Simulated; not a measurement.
**Molecular dynamics of RbCu₂Se₂O₁₀**

The input (input.yaml):

```yaml
accuracy: low
crystal:
  lattice:
    - [4.953359, -3.154159, 0.0]
    - [4.953359, 3.154159, 0.0]
    - [-4.481382, 0.0, 7.796222]
  atoms:
    - { symbol: Rb, position: [0.5, 0.5, 0.5] }
    - { symbol: Cu, position: [0.5, 0.0, 0.0] }
    - { symbol: Cu, position: [0.0, 0.5, 0.0] }
    - { symbol: Se, position: [0.9372505, 0.9372505, 0.734691] }
    - { symbol: Se, position: [0.0627495, 0.0627495, 0.265309] }
    - { symbol: O, position: [0.8281235, 0.8281235, 0.82873] }
    - { symbol: O, position: [0.1718765, 0.1718765, 0.17127] }
    - { symbol: O, position: [0.8344735, 0.8344735, 0.522423] }
    - { symbol: O, position: [0.1655265, 0.1655265, 0.477577] }
    - { symbol: O, position: [0.826683, 0.279649, 0.793751] }
    - { symbol: O, position: [0.279649, 0.826683, 0.793751] }
    - { symbol: O, position: [0.173317, 0.720351, 0.206249] }
    - { symbol: O, position: [0.720351, 0.173317, 0.206249] }
    - { symbol: O, position: [0.314872, 0.314872, 0.955925] }
    - { symbol: O, position: [0.685128, 0.685128, 0.044075] }
basis:
  ecutwfc: 420.0
kpoints:
  mp_grid: { grid: [2, 2, 2] }
hamiltonian:
  xc: pbe
  dispersion: d3bj
scf:
  occupations: { method: fermi_dirac, width: 0.05 }
  lower_state_search: "off"
md:
  timestep: 1
  n_steps: 70
  ensemble: nvt_nose_hoover
  temperature: 1500.0
  initial_velocities: maxwell_boltzmann
  seed: 953842
  nose_hoover: { tau: 50.0, chain_length: 5 }
```

Launched with:

```bash
$ dft run input.yaml --threads 1 --pin off --max-ram 3072MiB --backend cpu --events-out ev --progress --plain --runs-dir out
```

It starts from an unrelaxed structure (largest force component 0.99 eV/Å).

Output, in part (step lines):

```
md step     0: t =     0.00 fs  T =  1500.0 K  F+E_penalty+E_count = -33116.52743259 eV  E_kin = 2.714460 eV  conserved = -33113.81297261 eV  (10 SCF iters)
md step     1: t =     1.00 fs  T =  1492.8 K  F+E_penalty+E_count = -33116.51435112 eV  E_kin = 2.701391 eV  conserved = -33113.81296147 eV  (10 SCF iters)
md step     2: t =     2.00 fs  T =  1473.6 K  F+E_penalty+E_count = -33116.47958544 eV  E_kin = 2.666705 eV  conserved = -33113.81289574 eV  (10 SCF iters)
md step     3: t =     3.00 fs  T =  1443.0 K  F+E_penalty+E_count = -33116.42405618 eV  E_kin = 2.611352 eV  conserved = -33113.81277136 eV  (10 SCF iters)
md step     4: t =     4.00 fs  T =  1402.1 K  F+E_penalty+E_count = -33116.34962326 eV  E_kin = 2.537235 eV  conserved = -33113.81258751 eV  (10 SCF iters)
md step     5: t =     5.00 fs  T =  1352.3 K  F+E_penalty+E_count = -33116.25909128 eV  E_kin = 2.447200 eV  conserved = -33113.81234852 eV  (5 SCF iters)
md step     6: t =     6.00 fs  T =  1295.8 K  F+E_penalty+E_count = -33116.15613155 eV  E_kin = 2.344961 eV  conserved = -33113.81206609 eV  (4 SCF iters)
md step     7: t =     7.00 fs  T =  1235.0 K  F+E_penalty+E_count = -33116.04509198 eV  E_kin = 2.234898 eV  conserved = -33113.81176006 eV  (4 SCF iters)
md step     8: t =     8.00 fs  T =  1172.5 K  F+E_penalty+E_count = -33115.93068751 eV  E_kin = 2.121744 eV  conserved = -33113.81145663 eV  (3 SCF iters)
md step     9: t =     9.00 fs  T =  1110.8 K  F+E_penalty+E_count = -33115.81759491 eV  E_kin = 2.010186 eV  conserved = -33113.81118369 eV  (3 SCF iters)
md step    10: t =    10.00 fs  T =  1052.4 K  F+E_penalty+E_count = -33115.71001121 eV  E_kin = 1.904424 eV  conserved = -33113.81096788 eV  (10 SCF iters)
md step    11: t =    11.00 fs  T =   999.0 K  F+E_penalty+E_count = -33115.61125828 eV  E_kin = 1.807785 eV  conserved = -33113.81082677 eV  (4 SCF iters)
md step    12: t =    12.00 fs  T =   951.8 K  F+E_penalty+E_count = -33115.52351460 eV  E_kin = 1.722459 eV  conserved = -33113.81076446 eV  (4 SCF iters)
md step    13: t =    13.00 fs  T =   911.5 K  F+E_penalty+E_count = -33115.44772971 eV  E_kin = 1.649419 eV  conserved = -33113.81077429 eV  (3 SCF iters)
md step    14: t =    14.00 fs  T =   877.8 K  F+E_penalty+E_count = -33115.38372985 eV  E_kin = 1.588522 eV  conserved = -33113.81083961 eV  (4 SCF iters)
md step    15: t =    15.00 fs  T =   850.3 K  F+E_penalty+E_count = -33115.33047447 eV  E_kin = 1.538765 eV  conserved = -33113.81093765 eV  (3 SCF iters)
md step    16: t =    16.00 fs  T =   828.1 K  F+E_penalty+E_count = -33115.28639395 eV  E_kin = 1.498619 eV  conserved = -33113.81104589 eV  (4 SCF iters)
md step    17: t =    17.00 fs  T =   810.3 K  F+E_penalty+E_count = -33115.24973163 eV  E_kin = 1.466360 eV  conserved = -33113.81114580 eV  (4 SCF iters)
md step    18: t =    18.00 fs  T =   795.9 K  F+E_penalty+E_count = -33115.21882938 eV  E_kin = 1.440360 eV  conserved = -33113.81122556 eV  (3 SCF iters)
md step    19: t =    19.00 fs  T =   784.3 K  F+E_penalty+E_count = -33115.19232182 eV  E_kin = 1.419272 eV  conserved = -33113.81127998 eV  (4 SCF iters)
md step    20: t =    20.00 fs  T =   774.8 K  F+E_penalty+E_count = -33115.16923171 eV  E_kin = 1.402135 eV  conserved = -33113.81130842 eV  (11 SCF iters)
md step    21: t =    21.00 fs  T =   767.2 K  F+E_penalty+E_count = -33115.14897973 eV  E_kin = 1.388379 eV  conserved = -33113.81131455 eV  (4 SCF iters)
md step    22: t =    22.00 fs  T =   761.4 K  F+E_penalty+E_count = -33115.13133044 eV  E_kin = 1.377779 eV  conserved = -33113.81130491 eV  (4 SCF iters)
md step    23: t =    23.00 fs  T =   757.3 K  F+E_penalty+E_count = -33115.11629909 eV  E_kin = 1.370358 eV  conserved = -33113.81128710 eV  (4 SCF iters)
md step    24: t =    24.00 fs  T =   755.0 K  F+E_penalty+E_count = -33115.10404234 eV  E_kin = 1.366289 eV  conserved = -33113.81126798 eV  (4 SCF iters)
md step    25: t =    25.00 fs  T =   754.7 K  F+E_penalty+E_count = -33115.09475011 eV  E_kin = 1.365779 eV  conserved = -33113.81125320 eV  (4 SCF iters)
md step    26: t =    26.00 fs  T =   756.5 K  F+E_penalty+E_count = -33115.08855009 eV  E_kin = 1.368980 eV  conserved = -33113.81124741 eV  (3 SCF iters)
md step    27: t =    27.00 fs  T =   760.3 K  F+E_penalty+E_count = -33115.08543304 eV  E_kin = 1.375911 eV  conserved = -33113.81125462 eV  (4 SCF iters)
md step    28: t =    28.00 fs  T =   766.1 K  F+E_penalty+E_count = -33115.08520253 eV  E_kin = 1.386408 eV  conserved = -33113.81127701 eV  (4 SCF iters)
md step    29: t =    29.00 fs  T =   773.7 K  F+E_penalty+E_count = -33115.08744976 eV  E_kin = 1.400100 eV  conserved = -33113.81131288 eV  (3 SCF iters)
md step    30: t =    30.00 fs  T =   782.7 K  F+E_penalty+E_count = -33115.09155152 eV  E_kin = 1.416398 eV  conserved = -33113.81136015 eV  (12 SCF iters)
md step    31: t =    31.00 fs  T =   792.7 K  F+E_penalty+E_count = -33115.09668632 eV  E_kin = 1.434511 eV  conserved = -33113.81141679 eV  (4 SCF iters)
md step    32: t =    32.00 fs  T =   803.2 K  F+E_penalty+E_count = -33115.10186564 eV  E_kin = 1.453473 eV  conserved = -33113.81148097 eV  (4 SCF iters)
md step    33: t =    33.00 fs  T =   813.5 K  F+E_penalty+E_count = -33115.10597358 eV  E_kin = 1.472178 eV  conserved = -33113.81155142 eV  (3 SCF iters)
md step    34: t =    34.00 fs  T =   823.1 K  F+E_penalty+E_count = -33115.10781216 eV  E_kin = 1.489428 eV  conserved = -33113.81162354 eV  (4 SCF iters)
md step    35: t =    35.00 fs  T =   831.1 K  F+E_penalty+E_count = -33115.10614884 eV  E_kin = 1.503973 eV  conserved = -33113.81169294 eV  (3 SCF iters)
md step    36: t =    36.00 fs  T =   836.9 K  F+E_penalty+E_count = -33115.09976709 eV  E_kin = 1.514559 eV  conserved = -33113.81175688 eV  (4 SCF iters)
md step    37: t =    37.00 fs  T =   839.9 K  F+E_penalty+E_count = -33115.08752304 eV  E_kin = 1.519986 eV  conserved = -33113.81181243 eV  (3 SCF iters)
md step    38: t =    38.00 fs  T =   839.5 K  F+E_penalty+E_count = -33115.06841211 eV  E_kin = 1.519173 eV  conserved = -33113.81185465 eV  (4 SCF iters)
md step    39: t =    39.00 fs  T =   835.1 K  F+E_penalty+E_count = -33115.04165070 eV  E_kin = 1.511245 eV  conserved = -33113.81187563 eV  (3 SCF iters)
md step    40: t =    40.00 fs  T =   826.5 K  F+E_penalty+E_count = -33115.00677587 eV  E_kin = 1.495630 eV  conserved = -33113.81186867 eV  (10 SCF iters)
md step    41: t =    41.00 fs  T =   813.5 K  F+E_penalty+E_count = -33114.96376007 eV  E_kin = 1.472178 eV  conserved = -33113.81182697 eV  (5 SCF iters)
md step    42: t =    42.00 fs  T =   796.4 K  F+E_penalty+E_count = -33114.91312811 eV  E_kin = 1.441284 eV  conserved = -33113.81174439 eV  (4 SCF iters)
md step    43: t =    43.00 fs  T =   775.8 K  F+E_penalty+E_count = -33114.85605629 eV  E_kin = 1.403996 eV  conserved = -33113.81161786 eV  (3 SCF iters)
md step    44: t =    44.00 fs  T =   752.7 K  F+E_penalty+E_count = -33114.79442102 eV  E_kin = 1.362068 eV  conserved = -33113.81144908 eV  (4 SCF iters)
md step    45: t =    45.00 fs  T =   728.3 K  F+E_penalty+E_count = -33114.73076010 eV  E_kin = 1.317933 eV  conserved = -33113.81124856 eV  (4 SCF iters)
md step    46: t =    46.00 fs  T =   704.3 K  F+E_penalty+E_count = -33114.66811369 eV  E_kin = 1.274554 eV  conserved = -33113.81103544 eV  (3 SCF iters)
md step    47: t =    47.00 fs  T =   682.5 K  F+E_penalty+E_count = -33114.60972939 eV  E_kin = 1.235136 eV  conserved = -33113.81083620 eV  (3 SCF iters)
md step    48: t =    48.00 fs  T =   664.6 K  F+E_penalty+E_count = -33114.55864943 eV  E_kin = 1.202723 eV  conserved = -33113.81068147 eV  (3 SCF iters)
md step    49: t =    49.00 fs  T =   651.9 K  F+E_penalty+E_count = -33114.51724189 eV  E_kin = 1.179730 eV  conserved = -33113.81059890 eV  (3 SCF iters)
md step    50: t =    50.00 fs  T =   645.2 K  F+E_penalty+E_count = -33114.48677272 eV  E_kin = 1.167510 eV  conserved = -33113.81060589 eV  (9 SCF iters)
md step    51: t =    51.00 fs  T =   644.4 K  F+E_penalty+E_count = -33114.46713071 eV  E_kin = 1.166070 eV  conserved = -33113.81070317 eV  (4 SCF iters)
md step    52: t =    52.00 fs  T =   648.8 K  F+E_penalty+E_count = -33114.45679263 eV  E_kin = 1.174007 eV  conserved = -33113.81087401 eV  (4 SCF iters)
md step    53: t =    53.00 fs  T =   656.9 K  F+E_penalty+E_count = -33114.45305866 eV  E_kin = 1.188724 eV  conserved = -33113.81108751 eV  (3 SCF iters)
md step    54: t =    54.00 fs  T =   666.9 K  F+E_penalty+E_count = -33114.45251492 eV  E_kin = 1.206867 eV  conserved = -33113.81130491 eV  (4 SCF iters)
md step    55: t =    55.00 fs  T =   676.9 K  F+E_penalty+E_count = -33114.45162099 eV  E_kin = 1.224898 eV  conserved = -33113.81148839 eV  (3 SCF iters)
md step    56: t =    56.00 fs  T =   685.0 K  F+E_penalty+E_count = -33114.44729736 eV  E_kin = 1.239676 eV  conserved = -33113.81160859 eV  (4 SCF iters)
md step    57: t =    57.00 fs  T =   690.2 K  F+E_penalty+E_count = -33114.43740129 eV  E_kin = 1.248946 eV  conserved = -33113.81164793 eV  (3 SCF iters)
md step    58: t =    58.00 fs  T =   691.7 K  F+E_penalty+E_count = -33114.42102287 eV  E_kin = 1.251655 eV  conserved = -33113.81160206 eV  (4 SCF iters)
md step    59: t =    59.00 fs  T =   689.7 K  F+E_penalty+E_count = -33114.39857928 eV  E_kin = 1.248067 eV  conserved = -33113.81147939 eV  (3 SCF iters)
md step    60: t =    60.00 fs  T =   685.1 K  F+E_penalty+E_count = -33114.37172249 eV  E_kin = 1.239695 eV  conserved = -33113.81129661 eV  (9 SCF iters)
md step    61: t =    61.00 fs  T =   679.2 K  F+E_penalty+E_count = -33114.34309566 eV  E_kin = 1.229083 eV  conserved = -33113.81107606 eV  (4 SCF iters)
md step    62: t =    62.00 fs  T =   673.9 K  F+E_penalty+E_count = -33114.31598124 eV  E_kin = 1.219458 eV  conserved = -33113.81084450 eV  (4 SCF iters)
md step    63: t =    63.00 fs  T =   671.0 K  F+E_penalty+E_count = -33114.29388587 eV  E_kin = 1.214324 eV  conserved = -33113.81062999 eV  (4 SCF iters)
md step    64: t =    64.00 fs  T =   672.5 K  F+E_penalty+E_count = -33114.28010650 eV  E_kin = 1.217027 eV  conserved = -33113.81045720 eV  (4 SCF iters)
md step    65: t =    65.00 fs  T =   679.9 K  F+E_penalty+E_count = -33114.27732565 eV  E_kin = 1.230339 eV  conserved = -33113.81034571 eV  (4 SCF iters)
md step    66: t =    66.00 fs  T =   694.1 K  F+E_penalty+E_count = -33114.28728462 eV  E_kin = 1.256123 eV  conserved = -33113.81030831 eV  (3 SCF iters)
md step    67: t =    67.00 fs  T =   715.7 K  F+E_penalty+E_count = -33114.31057843 eV  E_kin = 1.295108 eV  conserved = -33113.81034758 eV  (3 SCF iters)
md step    68: t =    68.00 fs  T =   744.3 K  F+E_penalty+E_count = -33114.34660056 eV  E_kin = 1.346825 eV  conserved = -33113.81045534 eV  (4 SCF iters)
md step    69: t =    69.00 fs  T =   779.0 K  F+E_penalty+E_count = -33114.39364169 eV  E_kin = 1.409683 eV  conserved = -33113.81061529 eV  (3 SCF iters)
md step    70: t =    70.00 fs  T =   818.5 K  F+E_penalty+E_count = -33114.44911564 eV  E_kin = 1.481183 eV  conserved = -33113.81080774 eV  (9 SCF iters)
```

All steps were run. The conserved energy stayed within 0.18 meV per atom of its start (net change 0.14 meV per atom), so the integration is sound. The mean temperature of the second half is 52 % below the set value. A run of 0.07 ps of so small a system gives no equilibrium averages. Limits of this set-up: coarse k mesh, odd electron count without spin, low accuracy level.

Mean squared displacements from the first frame to the last, about the centre of mass: Rb 0.23 Å², Cu 0.06 Å², Se 0.02 Å², O 0.19 Å².

Last frame:

```xyz
15
Lattice="4.9534 -3.1542 0.0000 4.9534 3.1542 0.0000 -4.4814 0.0000 7.7962" Properties=species:S:1:pos:R:3
Rb 2.787 0.462 3.794
Cu 2.468 -1.748 -0.007
Cu 2.717 1.401 0.062
Se 5.867 0.026 5.681
Se -0.589 -0.104 2.120
O 4.274 0.173 5.938
O 0.754 -0.095 1.205
O 6.460 0.213 4.090
O -0.355 -0.063 3.776
O 1.699 -2.039 6.724
O 1.416 1.738 6.485
O 3.387 1.749 1.718
O 3.458 -1.920 1.797
O -1.343 -0.203 7.511
O 6.790 -0.257 0.049
```

Time of the run: 6.4 min on 1 thread of Arm Neoverse V2, on a shared host, peak memory 0.67 GiB.
